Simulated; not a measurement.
# CH₆OSSi: a spread of methods and bases

Aim: run CH₆OSSi under a spread of inputs, and see what each costs and gives.

Program: an electronic-structure code, Gaussian basis. Level of theory: the settings change from run to run. These are calculated values, not measurements.

## Step 1: The molecule

The geometry comes from an earlier relaxation with PBE0-D4 in a triple-zeta def2 set; it is a stationary point, not always the lowest conformer.

SMILES `OC([SiH3])S`, 10 atoms, charge 0, spin multiplicity 1.

Atoms are counted from 1 here; the program's logs count them from 0.

Bond lengths: O1–C2 1.419 Å, O1–H5 0.963 Å, C2–Si3 1.905 Å, C2–S4 1.793 Å, C2–H6 1.097 Å, Si3–H7 1.485 Å, Si3–H8 1.484 Å, Si3–H9 1.490 Å, S4–H10 1.345 Å. Angles: C2–O1–H5 108.2°, O1–C2–Si3 112.3°, O1–C2–S4 109.9°, O1–C2–H6 110.8°, Si3–C2–S4 107.2°, Si3–C2–H6 109.0°, S4–C2–H6 107.5°, C2–Si3–H7 110.6°, C2–Si3–H8 110.0°, C2–Si3–H9 106.7°, H7–Si3–H8 110.6°, H7–Si3–H9 109.4°, H8–Si3–H9 109.4°, C2–S4–H10 97.6°.

## Step 2: PBE0-DH/aug-pcseg-2

Set apart from the defaults: charge +1, multiplicity 2.

Contents of in.yaml:

```yaml
crystal:
  periodic: [false, false, false]
  atoms:
    - {symbol: O, position_ang: [-1.367947, 0.648065, -0.693241]}
    - {symbol: C, position_ang: [-0.010981, 0.480019, -0.312437]}
    - {symbol: Si, position_ang: [0.216513, -0.920430, 0.959236]}
    - {symbol: S, position_ang: [0.977921, 0.058242, -1.747530]}
    - {symbol: H, position_ang: [-1.887942, 0.800205, 0.103152]}
    - {symbol: H, position_ang: [0.394671, 1.410040, 0.105164]}
    - {symbol: H, position_ang: [1.544695, -0.821305, 1.614932]}
    - {symbol: H, position_ang: [0.058014, -2.238751, 0.297197]}
    - {symbol: H, position_ang: [-0.853785, -0.749045, 1.981517]}
    - {symbol: H, position_ang: [1.012042, 1.281761, -2.305090]}
basis:
  gaussian: {orbitals: aug-pcseg-2}
total_charge: 1
magnetization: {spin_polarized: true, initial_magnetization: 1}
hamiltonian: {xc: {name: PBE0-DH}}
output: {forces: true}
```

Command:

```console
$ dft run in.yaml --threads 2 --pin off --events-out ev --progress --plain --max-ram 4352MiB
```

The program printed, cut to the lines that bear on the results:

```text
Functional definition: PBE0-DH
  name "PBE0-DH"
  cite "Brémond & Adamo, J. Chem. Phys. 135, 024106 (2011) doi:10.1063/1.3604569"
  cite "Perdew, Burke & Ernzerhof, Phys. Rev. Lett. 77, 3865 (1996) doi:10.1103/PhysRevLett.77.3865"
[...]
2029 factors; integrals over basis functions are off by at most 8.2e-4 eV
[...]
mean field -21872.20920943 eV, -803.7888629308 hartree, gradient 7.6e-6 eV, S^2 0.758820; 4 other end points of the search recorded, 0 dependent functions left out
12 core orbitals not correlated: weight in the atoms' cores, before any rotation towards them, 1.000 or more for the frozen orbitals, at most 0.000 for the correlated occupied ones
reference -21872.20923812 eV, -803.7888639851 hartree; 13, 12 occupied and 305, 306 virtual orbitals, 2029 factors
second order -22.66810089 eV of doubles, -0.00000000 eV of singles
[...]
Total energy: -21875.04275073 eV, -803.8929936529 hartree
Atom 0 at    -1.367947     0.648065    -0.693241 Å, force     0.968750    -0.098398    -0.222477 eV/Å
Atom 1 at    -0.010981     0.480019    -0.312437 Å, force    -1.085777     0.075208     0.743813 eV/Å
Atom 2 at     0.216513    -0.920430     0.959236 Å, force    -0.102683    -0.979559     1.124468 eV/Å
Atom 3 at     0.977921     0.058242    -1.747530 Å, force    -0.233798     0.298919    -0.035573 eV/Å
Atom 4 at    -1.887942     0.800205     0.103152 Å, force     0.099102    -0.046469    -0.157663 eV/Å
Atom 5 at     0.394671     1.410040     0.105164 Å, force     0.256017     0.010090    -0.359423 eV/Å
Atom 6 at     1.544695    -0.821305     1.614932 Å, force    -0.057303     0.145164    -0.285491 eV/Å
Atom 7 at     0.058014    -2.238751     0.297197 Å, force     0.037957     0.249663    -0.168546 eV/Å
Atom 8 at    -0.853785    -0.749045     1.981517 Å, force     0.109615     0.201403    -0.304977 eV/Å
Atom 9 at     1.012042     1.281761    -2.305090 Å, force     0.008120     0.143981    -0.334130 eV/Å
Dipole moment:     0.411891     0.419237    -0.325771 e Å
```

It took 2.4 min on 2 threads of Arm Neoverse V1, shared host; peak memory 2 GiB.

Largest force 1.495 eV/Å, ⟨S²⟩ 0.759.

## Step 3: B97/def2-TZVPD

Set apart from the defaults: atoms shaken by 0.15 Å, the search for lower states set to light.

Contents of in.yaml:

```yaml
crystal:
  periodic: [false, false, false]
  atoms:
    - {symbol: O, position_ang: [-1.588981, 0.729404, -0.454120]}
    - {symbol: C, position_ang: [0.162170, 0.514527, -0.432782]}
    - {symbol: Si, position_ang: [0.070347, -1.158486, 0.891030]}
    - {symbol: S, position_ang: [0.665539, 0.146142, -1.705736]}
    - {symbol: H, position_ang: [-1.880477, 0.840861, 0.197423]}
    - {symbol: H, position_ang: [0.375201, 1.343482, 0.131724]}
    - {symbol: H, position_ang: [1.487897, -1.090794, 1.818213]}
    - {symbol: H, position_ang: [-0.261608, -2.324734, 0.282452]}
    - {symbol: H, position_ang: [-0.913935, -0.931236, 2.111824]}
    - {symbol: H, position_ang: [0.971639, 1.367831, -2.043496]}
basis:
  gaussian: {orbitals: def2-TZVPD}
hamiltonian: {xc: {name: B97}}
scf: {lower_state_search: light}
```

The command is unchanged.

The program printed, cut to the lines that bear on the results:

```text
Functional definition: B97
  name "B97"
  cite "Becke, J. Chem. Phys. 107, 8554 (1997) doi:10.1063/1.475007"
[...]
      + integral(e_c_pw_opposite_spin*poly(b97_u_opposite, cos0, cos1, cos2))
1249 factors; their error is unknown
[...]
mean field -21885.61233527 eV, -804.2814187203 hartree, gradient 3.9e-5 eV, S^2 0.000000; 0 other end points of the search recorded, 0 dependent functions left out
reference -21885.61237501 eV, -804.2814201808 hartree; 25, 25 occupied and 195, 195 virtual orbitals, 1249 factors
Total energy: -21885.61237501 eV, -804.2814201808 hartree
```

It took 10 s on 2 threads of Arm Neoverse V1, shared host.

## Step 4: wPBEh/6-31G

Options: multiplicity 3, restricted open-shell orbitals.

Contents of in.yaml:

```yaml
crystal:
  periodic: [false, false, false]
  atoms:
    - {symbol: O, position_ang: [-1.367947, 0.648065, -0.693241]}
    - {symbol: C, position_ang: [-0.010981, 0.480019, -0.312437]}
    - {symbol: Si, position_ang: [0.216513, -0.920430, 0.959236]}
    - {symbol: S, position_ang: [0.977921, 0.058242, -1.747530]}
    - {symbol: H, position_ang: [-1.887942, 0.800205, 0.103152]}
    - {symbol: H, position_ang: [0.394671, 1.410040, 0.105164]}
    - {symbol: H, position_ang: [1.544695, -0.821305, 1.614932]}
    - {symbol: H, position_ang: [0.058014, -2.238751, 0.297197]}
    - {symbol: H, position_ang: [-0.853785, -0.749045, 1.981517]}
    - {symbol: H, position_ang: [1.012042, 1.281761, -2.305090]}
basis:
  gaussian: {orbitals: 6-31G}
magnetization: {spin_polarized: false, initial_magnetization: 2}
hamiltonian: {xc: {name: wPBEh}}
```

The command is unchanged.

The program printed, cut to the lines that bear on the results:

```text
Functional definition: wPBEh
  name "wPBEh"
  cite "Heyd, Scuseria & Ernzerhof, J. Chem. Phys. 118, 8207 (2003) doi:10.1063/1.1564060"
  cite "Krukau, Vydrov, Izmaylov & Scuseria, J. Chem. Phys. 125, 224106 (2006) doi:10.1063/1.2404663"
  cite "Heyd & Scuseria, J. Chem. Phys. 120, 7274 (2004) doi:10.1063/1.1668634"
  cite "Ernzerhof & Perdew, J. Chem. Phys. 109, 3313 (1998) doi:10.1063/1.476928"
  cite "Perdew, Burke & Ernzerhof, Phys. Rev. Lett. 77, 3865 (1996) doi:10.1103/PhysRevLett.77.3865"
  parent pbe
[...]
674 factors; integrals over basis functions are off by at most 2.8e-4 eV
115 factors; integrals over basis functions are off by at most 4.1e-7 eV
[...]
mean field -21874.48167167 eV, -803.8723743775 hartree, gradient 4.5e-5 eV, S^2 2.000000; 9 other end points of the search recorded, 0 dependent functions left out
reference -21874.48170903 eV, -803.8723757506 hartree; 26, 24 occupied and 30, 32 virtual orbitals, 674 factors
Total energy: -21874.48170903 eV, -803.8723757506 hartree
```

It took 7.5 s on 2 threads of Arm Neoverse V1, shared host.

## Step 5: CAM-B3LYP/ANO-RCC-VTZP

This run has charge +1, multiplicity 2, atoms shaken by 0.08 Å, density fitting with def2-universal-jkfit, D3(BJ) dispersion, relativity set to scalar, high accuracy.

Contents of in.yaml:

```yaml
crystal:
  periodic: [false, false, false]
  atoms:
    - {symbol: O, position_ang: [-1.439150, 0.809640, -0.572473]}
    - {symbol: C, position_ang: [-0.073033, 0.467074, -0.389731]}
    - {symbol: Si, position_ang: [0.198699, -1.006075, 0.962469]}
    - {symbol: S, position_ang: [0.901337, 0.029535, -1.819592]}
    - {symbol: H, position_ang: [-1.827382, 0.796547, 0.209279]}
    - {symbol: H, position_ang: [0.424134, 1.370624, 0.072391]}
    - {symbol: H, position_ang: [1.660720, -0.883918, 1.582216]}
    - {symbol: H, position_ang: [0.050853, -2.214569, 0.215960]}
    - {symbol: H, position_ang: [-0.795645, -0.573006, 2.046981]}
    - {symbol: H, position_ang: [1.041706, 1.380617, -2.400718]}
basis:
  gaussian: {orbitals: ANO-RCC-VTZP, fitting: {mean_field: def2-universal-jkfit}}
total_charge: 1
magnetization: {spin_polarized: true, initial_magnetization: 1}
hamiltonian: {xc: {name: CAM-B3LYP}, dispersion: d3bj, pseudopotentials: {relativity: scalar}}
accuracy: high
output: {forces: true}
```

Launched as before.

The program printed, cut to the lines that bear on the results:

```text
Functional definition: CAM-B3LYP
  name "CAM-B3LYP"
  cite "Yanai, Tew & Handy, Chem. Phys. Lett. 393, 51 (2004) doi:10.1016/j.cplett.2004.06.011"
  cite "Iikura, Tsuneda, Yanai & Hirao, J. Chem. Phys. 115, 3540 (2001) doi:10.1063/1.1383587"
  cite "Becke, Phys. Rev. A 38, 3098 (1988) doi:10.1103/PhysRevA.38.3098"
  cite "Lee, Yang & Parr, Phys. Rev. B 37, 785 (1988) doi:10.1103/PhysRevB.37.785"
  cite "Vosko, Wilk & Nusair, Can. J. Phys. 58, 1200 (1980) doi:10.1139/p80-159"
[...]
  # Exact exchange under (alpha + beta erf(omega r))/r, Becke's under what is left of 1/r.
[...]
516 factors; integrals over basis functions are off by at most 6.1e-1 eV
516 factors; integrals over basis functions are off by at most 7.7e-4 eV
[...]
mean field -21933.47040635 eV, -806.0401703933 hartree, gradient 5.5e-8 eV, S^2 0.755426; 2 other end points of the search recorded, 0 dependent functions left out
[...]
Relativity: scalar
Atom 0 at    -1.439150     0.809640    -0.572473 Å, force     3.876406    -0.438008    -6.459030 eV/Å
Atom 1 at    -0.073033     0.467074    -0.389731 Å, force    -0.114748     0.434437     2.498357 eV/Å
Atom 2 at     0.198699    -1.006075     0.962469 Å, force     1.109529     1.740100     1.370722 eV/Å
Atom 3 at     0.901337     0.029535    -1.819592 Å, force    -0.372715     2.540631    -0.904992 eV/Å
Atom 4 at    -1.827382     0.796547     0.209279 Å, force    -2.990624    -0.132970     5.701699 eV/Å
Atom 5 at     0.424134     1.370624     0.072391 Å, force     0.046166    -0.691614    -0.871989 eV/Å
Atom 6 at     1.660720    -0.883918     1.582216 Å, force    -1.549139    -0.072571    -0.878795 eV/Å
Atom 7 at     0.050853    -2.214569     0.215960 Å, force    -0.337082    -0.841136    -0.241428 eV/Å
Atom 8 at    -0.795645    -0.573006     2.046981 Å, force     0.449670    -0.521805    -0.839380 eV/Å
Atom 9 at     1.041706     1.380617    -2.400718 Å, force    -0.117463    -2.017065     0.624836 eV/Å
Dipole moment:     0.449301     0.217566    -0.284185 e Å
```

Run time: 50 s. Hardware: 2 threads of Arm Neoverse V1, shared host; peak memory 0.8 GiB.

Largest force 7.546 eV/Å, ⟨S²⟩ 0.755.

## Step 6: PBEsol/6-31++G**

Options: coordinates scaled by 1.05, D3(BJ) with three-body dispersion, relativity set to none, high accuracy.

Contents of in.yaml:

```yaml
crystal:
  periodic: [false, false, false]
  atoms:
    - {symbol: O, position_ang: [-1.436344, 0.680468, -0.727903]}
    - {symbol: C, position_ang: [-0.011530, 0.504020, -0.328059]}
    - {symbol: Si, position_ang: [0.227338, -0.966451, 1.007198]}
    - {symbol: S, position_ang: [1.026817, 0.061154, -1.834907]}
    - {symbol: H, position_ang: [-1.982339, 0.840215, 0.108309]}
    - {symbol: H, position_ang: [0.414404, 1.480542, 0.110423]}
    - {symbol: H, position_ang: [1.621930, -0.862371, 1.695678]}
    - {symbol: H, position_ang: [0.060915, -2.350688, 0.312057]}
    - {symbol: H, position_ang: [-0.896474, -0.786497, 2.080592]}
    - {symbol: H, position_ang: [1.062644, 1.345849, -2.420345]}
basis:
  gaussian: {orbitals: "6-31++G**"}
hamiltonian: {xc: {name: PBEsol}, dispersion: d3bjatm, pseudopotentials: {relativity: none}}
accuracy: high
```

Same command.

The program printed:

```text
Functional definition: PBEsol
  name "PBEsol"
  cite "Perdew et al., Phys. Rev. Lett. 100, 136406 (2008) doi:10.1103/PhysRevLett.100.136406"
  cite "Perdew, Burke & Ernzerhof, Phys. Rev. Lett. 77, 3865 (1996) doi:10.1103/PhysRevLett.77.3865"
  parent pbesol
  exchange = pbesol_x
  correlation = pbesol_c
2575 factors; integrals over basis functions are off by at most 3.9e-9 eV
mean field evaluation 1: about -21829.3556 eV, gradient 5.8e1 eV
mean field evaluation 2: about -21741.2797 eV, gradient 1.6e2 eV
mean field evaluation 4: about -21836.2681 eV, gradient 1.6e1 eV
mean field evaluation 8: about -21836.9194 eV, gradient 4.7e-1 eV
mean field evaluation 16: about -21836.9156 eV, gradient 5.9e-5 eV
mean field -21836.91561452 eV, -802.4918472406 hartree, gradient 2.0e-8 eV, S^2 0.000000; 0 other end points of the search recorded, 0 dependent functions left out
reference -21836.91562148 eV, -802.4918474963 hartree; 25, 25 occupied and 95, 95 virtual orbitals, 2575 factors
Total energy: -21837.00426493 eV, -802.4951050832 hartree
```

Wall time 6.5 s (2 threads of Arm Neoverse V1, shared host).

[end of part 1 of 2]
